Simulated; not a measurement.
# Al4W: a trial structure relaxed, part 3 of 3

Aim: relax Al4W from this start, structure listed in a database for this formula (Cm, No. 8), and see where it ends.

DFT PBE, scalar-relativistic, plane waves, PAW. The steps go on from the part before.

**4. Variant: mp_grid.grid [12, 12, 12], occupations.method fermi_dirac, occupations.width 0.05**

Contents of input.yaml:

```yaml
crystal:
  lattice:
    - [2.6397769445, -8.9110104787, -0.0069223394]
    - [2.6397769445, 8.9110104787, -0.0069223394]
    - [-0.8963202071, 0.0, 5.164467876]
  atoms:
    - { symbol: Al, position: [0.8538670941, 0.8538670941, 0.4874234003] }
    - { symbol: Al, position: [0.4956546673, 0.4956546673, 0.8480231938] }
    - { symbol: Al, position: [0.2643057892, 0.418343329, 0.3125048204] }
    - { symbol: Al, position: [0.418343329, 0.2643057892, 0.3125048204] }
    - { symbol: Al, position: [0.0672582244, 0.3039059098, 0.7845711341] }
    - { symbol: Al, position: [0.3039059098, 0.0672582244, 0.7845711341] }
    - { symbol: Al, position: [0.6955272961, 0.9426859955, 0.1929268197] }
    - { symbol: Al, position: [0.9426859955, 0.6955272961, 0.1929268197] }
    - { symbol: Al, position: [0.079937767, 0.5502770173, 0.417801556] }
    - { symbol: Al, position: [0.5502770173, 0.079937767, 0.417801556] }
    - { symbol: Al, position: [0.7266247249, 0.2266115492, 0.9280376781] }
    - { symbol: Al, position: [0.2266115492, 0.7266247249, 0.9280376781] }
    - { symbol: W, position: [0.0091966026, 0.0091966026, 0.0071701257] }
    - { symbol: W, position: [0.5337992112, 0.8073222022, 0.669721242] }
    - { symbol: W, position: [0.8073222022, 0.5337992112, 0.669721242] }
basis:
  ecutwfc: 420
kpoints:
  mp_grid: { grid: [12, 12, 12] }
hamiltonian:
  xc: pbe
scf:
  occupations: { method: fermi_dirac, width: 0.05 }
output:
  forces: true
  eigenvalues: true
  stress: true
```

Command:

```bash
$ dft run input.yaml --threads 4 --pin off --max-ram 8192MiB --backend cpu --events-out ev --progress --plain --runs-dir out
```

Standard output (excerpt; [...] marks lines left out):

```text
Warning: RAYON_NUM_THREADS=4 ignored (pool sized by the plan → 4); use --threads N
[...]
Pseudopotentials: kind: paw
Pseudopotential: Al, paw, valence charge 3, recommended cutoff 420 eV (normal), Al.paw
Pseudopotential: W, paw, valence charge 14, recommended cutoff 420 eV (normal), W.paw
Functional definition: PBE
[...]
Crystal: 15 atoms, lattice volume = 242.858 Å³
[...]
  atom   5  Al     0.00230200     0.00003136    -0.00014059
  atom   6  Al     0.00230200    -0.00003136    -0.00014059
  atom   7  Al    -0.00161568     0.00049840     0.00138117
  atom   8  Al    -0.00161568    -0.00049840     0.00138117
[...]
--- Stress (GPa, compression-positive) ---
        0.003758      -0.000000      -0.019565
       -0.000000       0.021938      -0.000000
       -0.019565      -0.000000       0.034339
  P = ⅓ Tr σ = 0.0200 GPa (0.200 kbar)
--- Band table (eV; the first three rows and the last of 476) ---
[...]
```

Run time: 93 s. Hardware: 4 threads of Intel Xeon at 2.80GHz (Skylake/Cascade Lake), shared host; peak memory 4 GiB.

| run | ending | energy change | pressure (GPa) | gap (eV) | force (eV/Å) | cycles | time |
| --- | --- | --- | --- | --- | --- | --- | --- |
| step 3 | converged | 0 | 0.0 | 0.00 | 0.00 | - | 3.3 min |
| variant | converged | +0.1 meV/atom (σ→0) | 0.0 | 0.00 | 0.01 | 6 | 93 s |

Changing the k-point mesh and smearing leaves the energy as it was (+0.1 meV/atom).

**5. Results**

This closing draws on all 3 parts. Changes of volume or cell count from the first structure of part 1.

Formation energies count from the elements, computed with the same settings in runs not shown here.

```
                          quantity                                                                        value
               cell (conventional)  a = 5.280 Å, b = 17.822 Å, c = 5.242 Å, α = 90.00°, β = 100.00°, γ = 90.00°
                       space group                                                                   Cm (No. 8)
                            volume                                                                16.19 Å³/atom
                   gap on the mesh                                                                 none (metal)
formation energy from the elements                                                               -0.144 eV/atom
```

The space group stayed Cm, and from the first guess the volume went from 15.82 to 16.19 Å³/atom. With -0.14 eV/atom it lies under the elements, which doesn't yet make it stable against other compounds of them. Spin-orbit coupling is left out for W.
